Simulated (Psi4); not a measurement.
**B3LYP/6-31G(d) (spherical functions) run of CH6Ge (methyl germane)**

Aim: the vertical singlet–triplet gap of CH6Ge (methyl germane) at B3LYP/6-31G* (spherical functions), from 2 runs. 

The calculation is run with Psi4 1.11.

4 further runs of the same task are left out: 4 that didn't finish.

**Experimental background.**

From NIST CCCBDB, for the gas: dipole moment 0.64 D.

The runs below are set against these values where they give the same quantity.

## 1. Starting point

The species is CH6Ge (8 atoms), meant as a singlet with charge 0. As SMILES, `[CH3][GeH3]`. Geometry: relaxed at PBE0-D4/def2-TZVP.

Bond lengths: C1–Ge2 1.953 Å, C1–H3 1.090 Å, C1–H4 1.090 Å, C1–H5 1.091 Å, Ge2–H6 1.539 Å, Ge2–H7 1.539 Å, Ge2–H8 1.539 Å. Some angles: C1–Ge2–H6 110.4°, C1–Ge2–H7 110.4°, C1–Ge2–H8 110.4°, Ge2–C1–H3 110.3°, Ge2–C1–H4 110.3°, Ge2–C1–H5 110.3°, H6–Ge2–H7 108.5°, H6–Ge2–H8 108.5°, H7–Ge2–H8 108.5°, H3–C1–H4 108.6°.

## 2. Energy and gradient at B3LYP/6-31G(d) (spherical functions)

ch6ge.py reads:

```python
import psi4

psi4.set_memory('1600 MB')
psi4.set_num_threads(1)
psi4.set_output_file('ch6ge.out', False)

geom = psi4.geometry("""
0 1
C     -0.310900     0.190300    -0.971400
Ge     0.296900    -0.181900     0.846700
H     -1.380100     0.404200    -0.976500
H      0.218800     1.052200    -1.378400
H     -0.124600    -0.669400    -1.616000
H      0.030700     1.028200     1.760100
H      1.807100    -0.479600     0.857700
H     -0.445700    -1.401200     1.422100
units angstrom
symmetry c1
no_reorient
no_com
""")

psi4.set_options({
    'basis': '6-31G*',
    'puream': True,
    'e_convergence': 1e-09,
    'd_convergence': 1e-08,
    'scf_type': 'pk',
    'dft_radial_points': 99,
    'dft_spherical_points': 590,
})

energy_value, wavefunction = psi4.gradient('b3lyp', return_wfn=True)
psi4.oeprop(wavefunction, 'WIBERG_LOWDIN_INDICES', 'QUADRUPOLE', 'LOWDIN_CHARGES')
print('gradient / Eh bohr^-1')
print(energy_value.np.round(6))
print(f'energy = {wavefunction.energy():.10f} Eh')
```

Command:

```bash
python ch6ge.py
```

ch6ge.out, shortened:

```text
[...]
  Running in c1 symmetry.
[...]
  Nuclear repulsion =  119.994906959666309
[...]
  Multiplicity = 1
[...]
  Nalpha       = 22
  Nbeta        = 22
[...]
    Number of basis functions: 58
[...]
   @RKS iter   1: -2116.91086057817256   -1.95739e+00   4.70505e-02 DIIS/ADIIS
[...]
   @RKS iter  11: -2118.47018549372251    4.09273e-12   9.42515e-10 DIIS
[...]
    Orbital Energies [Eh]
    ---------------------
    Doubly Occupied:
       1A   -398.716701     2A    -49.795256     3A    -44.318721
       4A    -44.318721     5A    -44.318443     6A    -10.170149
       7A     -6.225392     8A     -4.396026     9A     -4.396026
      10A     -4.395060    11A     -1.200156    12A     -1.200155
      13A     -1.199269    14A     -1.197138    15A     -1.197138
      16A     -0.698387    17A     -0.534425    18A     -0.409946
      19A     -0.409921    20A     -0.327192    21A     -0.327181
      22A     -0.313389
[...]
  @RKS Final Energy: -2118.47018549372251
   => Energetics <=
    Nuclear Repulsion Energy =            119.9949069596663094
    One-Electron Energy =               -3187.6741119533025994
    Two-Electron Energy =                1018.9983239413746787
    DFT Exchange-Correlation Energy =     -69.7893044414609278
    Empirical Dispersion Energy =           0.0000000000000000
    VV10 Nonlocal Energy =                  0.0000000000000000
    Total Energy =                      -2118.4701854937225107
[...]
  -Total Gradient:
     Atom            X                  Y                   Z
    ------   -----------------  -----------------  -----------------
       1        0.001044319828    -0.000603270312     0.003297048195
       2       -0.000519365569     0.000286318123    -0.001522062748
       3        0.002142797297    -0.000435107015     0.000043396711
       4       -0.001019388833    -0.001693383499     0.000830607012
       5       -0.000352347781     0.001622884547     0.001264984266
       6        0.000380831820    -0.002214845946    -0.002083816909
       7       -0.002978095339     0.000638782481    -0.000375177111
       8        0.001301291079     0.002397835731    -0.001454964365
[...]
 Multipole Moments:
 ------------------------------------------------------------------------------------
     Multipole            Electronic (a.u.)      Nuclear  (a.u.)        Total (a.u.)
 ------------------------------------------------------------------------------------
 L = 1.  Multiply by 2.5417464519 to convert [e a0] to [Debye]
 Dipole X            :        -14.7247377           14.6295038           -0.0952340
 Dipole Y            :          9.0242090           -8.9659946            0.0582144
 Dipole Z            :        -40.6020682           40.3173069           -0.2847613
 Magnitude           :                                                    0.3058552
 L = 2.  Multiply by 1.3450342976 to convert [e a0^2] to [Debye ang]
 Quadrupole XX       :        -51.5472274           31.5468452          -20.0003822
 Quadrupole XY       :          9.0901189           -9.0633395            0.0267794
[...]
```

On the terminal:

```text
gradient / Eh bohr^-1
[[ 1.044e-03 -6.030e-04  3.297e-03]
 [-5.190e-04  2.860e-04 -1.522e-03]
 [ 2.143e-03 -4.350e-04  4.300e-05]
 [-1.019e-03 -1.693e-03  8.310e-04]
 [-3.520e-04  1.623e-03  1.265e-03]
 [ 3.810e-04 -2.215e-03 -2.084e-03]
 [-2.978e-03  6.390e-04 -3.750e-04]
 [ 1.301e-03  2.398e-03 -1.455e-03]]
energy = -2118.4701854937 Eh
```

Wall time 8.1 s (1 thread of AMD EPYC 9R45 (Zen 5), shared host); peak memory 0.9 GiB.

## 3. The triplet

ch6ge.xyz reads:

```xyz
8
CH6Ge
C     -0.310900     0.190300    -0.971400
Ge     0.296900    -0.181900     0.846700
H     -1.380100     0.404200    -0.976500
H      0.218800     1.052200    -1.378400
H     -0.124600    -0.669400    -1.616000
H      0.030700     1.028200     1.760100
H      1.807100    -0.479600     0.857700
H     -0.445700    -1.401200     1.422100
```

run.py reads:

```python
import psi4

psi4.set_memory('1600 MB')
psi4.set_num_threads(1)
psi4.set_output_file('psi4.out', False)

with open('ch6ge.xyz') as f:
    atoms = ''.join(f.readlines()[2:])
molecule = psi4.geometry('0 3\n' + atoms + 'symmetry c1\nno_reorient\nno_com')

psi4.set_options({
    'reference': 'uks',
    'puream': True,
    'e_convergence': 1e-09,
    'd_convergence': 1e-08,
    'scf_type': 'pk',
    'dft_radial_points': 99,
    'dft_spherical_points': 590,
    'maxiter': 200,
})

e, wfn = psi4.gradient("b3lyp/6-31G*", molecule=molecule, return_wfn=True)
print('gradient / Eh bohr^-1')
print(e.np.round(6))
print(f'energy = {wfn.energy():.10f} Eh')
for k, v in sorted(psi4.core.scalar_variables().items()):
    print(f'{k:45s} {v:18.10f}')
```

Command:

```bash
python run.py
```

psi4.out, shortened:

```text
[...]
  Running in c1 symmetry.
[...]
  Nuclear repulsion =  119.994906959666309
[...]
  Multiplicity = 3
[...]
  Nalpha       = 23
  Nbeta        = 21
[...]
    Number of basis functions: 58
[...]
   @UKS iter   1: -2116.45735628149851   -1.50388e+00   4.76140e-02 DIIS/ADIIS
[...]
   @UKS iter  18: -2118.17921282043062   -2.72848e-12   6.39861e-09 DIIS
[...]
   @S^2 Observed:                2.002209693E+00
[...]
  @UKS Final Energy: -2118.17921282043062
   => Energetics <=
    Nuclear Repulsion Energy =            119.9949069596663094
    One-Electron Energy =               -3185.6382534039207712
    Two-Electron Energy =                1017.1890568727693562
    DFT Exchange-Correlation Energy =     -69.7249232489455295
    Empirical Dispersion Energy =           0.0000000000000000
    VV10 Nonlocal Energy =                  0.0000000000000000
    Total Energy =                      -2118.1792128204306209
[...]
 Multipole Moments:
 ------------------------------------------------------------------------------------
     Multipole            Electronic (a.u.)      Nuclear  (a.u.)        Total (a.u.)
 ------------------------------------------------------------------------------------
 L = 1.  Multiply by 2.5417464519 to convert [e a0] to [Debye]
 Dipole X            :        -14.9914145           14.6295038           -0.3619107
 Dipole Y            :          9.1876991           -8.9659946            0.2217045
 Dipole Z            :        -41.3995632           40.3173069           -1.0822563
 Magnitude           :                                                    1.1625020
[...]
  -Total Gradient:
     Atom            X                  Y                   Z
    ------   -----------------  -----------------  -----------------
       1        0.047025978857    -0.028776064998     0.140817648259
       2       -0.040829038999     0.024993492773    -0.122068532560
       3        0.010613727856     0.000545184870    -0.019310745982
       4       -0.014926393782    -0.009783779385    -0.012897766012
       5       -0.009457213437     0.017637256462    -0.009145093069
       6        0.004463168779    -0.007431205248     0.005691502240
       7       -0.003497912759    -0.000663866810     0.009725992112
       8        0.006607486338     0.003478213265     0.007186751039
[...]
```

Standard output:

```text
gradient / Eh bohr^-1
[[ 0.047026 -0.028776  0.140818]
 [-0.040829  0.024993 -0.122069]
 [ 0.010614  0.000545 -0.019311]
 [-0.014926 -0.009784 -0.012898]
 [-0.009457  0.017637 -0.009145]
 [ 0.004463 -0.007431  0.005692]
 [-0.003498 -0.000664  0.009726]
 [ 0.006607  0.003478  0.007187]]
energy = -2118.1792128204 Eh
CURRENT ENERGY                                  -2118.1792128204
CURRENT REFERENCE ENERGY                        -2118.1792128204
DD SOLVATION ENERGY                                 0.0000000000
DFT FUNCTIONAL TOTAL ENERGY                     -2118.1792128204
DFT TOTAL ENERGY                                -2118.1792128204
DFT VV10 ENERGY                                     0.0000000000
DFT XC ENERGY                                     -69.7249232489
GRID ELECTRONS ALPHA                               22.9999993706
GRID ELECTRONS BETA                                20.9999998851
GRID ELECTRONS TOTAL                               43.9999992557
NUCLEAR REPULSION ENERGY                          119.9949069597
ONE-ELECTRON ENERGY                             -3185.6382534039
PCM POLARIZATION ENERGY                             0.0000000000
PE ENERGY                                           0.0000000000
SCF ITERATION ENERGY                            -2118.1792128204
SCF ITERATIONS                                     18.0000000000
SCF TOTAL ENERGY                                -2118.1792128204
TWO-ELECTRON ENERGY                              1017.1890568728
XC GRID RADIAL POINTS                              99.0000000000
XC GRID SPHERICAL POINTS                          590.0000000000
XC GRID TOTAL POINTS                           444982.0000000000
```

Run time: 17 s. Hardware: 1 thread of AMD EPYC 9R45 (Zen 5), shared host; peak memory 0.9 GiB.

## 4. Outcome

At B3LYP/6-31G* (spherical functions):

| quantity | value |
| --- | --- |
| singlet: total energy | -2118.47019 Eh |
| singlet: dipole moment | 0.78 D |
| singlet: HOMO energy | -8.53 eV |
| singlet: LUMO energy | 1.05 eV |
| singlet: HOMO–LUMO gap | 9.58 eV |
| singlet: largest force on an atom | 0.181 eV/Å |
| triplet: total energy | -2118.17921 Eh |
| triplet: dipole moment | 2.95 D |
| triplet: HOMO energy (highest over α and β) | -1.23 eV |
| triplet: ⟨S²⟩ | 2.002 |
| triplet: largest force on an atom | 7.776 eV/Å |
| vertical energy of the triplet above the singlet | 7.918 eV |

At this shape the triplet lies 7.92 eV (183 kcal/mol) above the singlet. At B3LYP/6-31G*: The measured dipole moment is 0.64 D (NIST CCCBDB); the computed value is 0.14 D (21 %) too high.
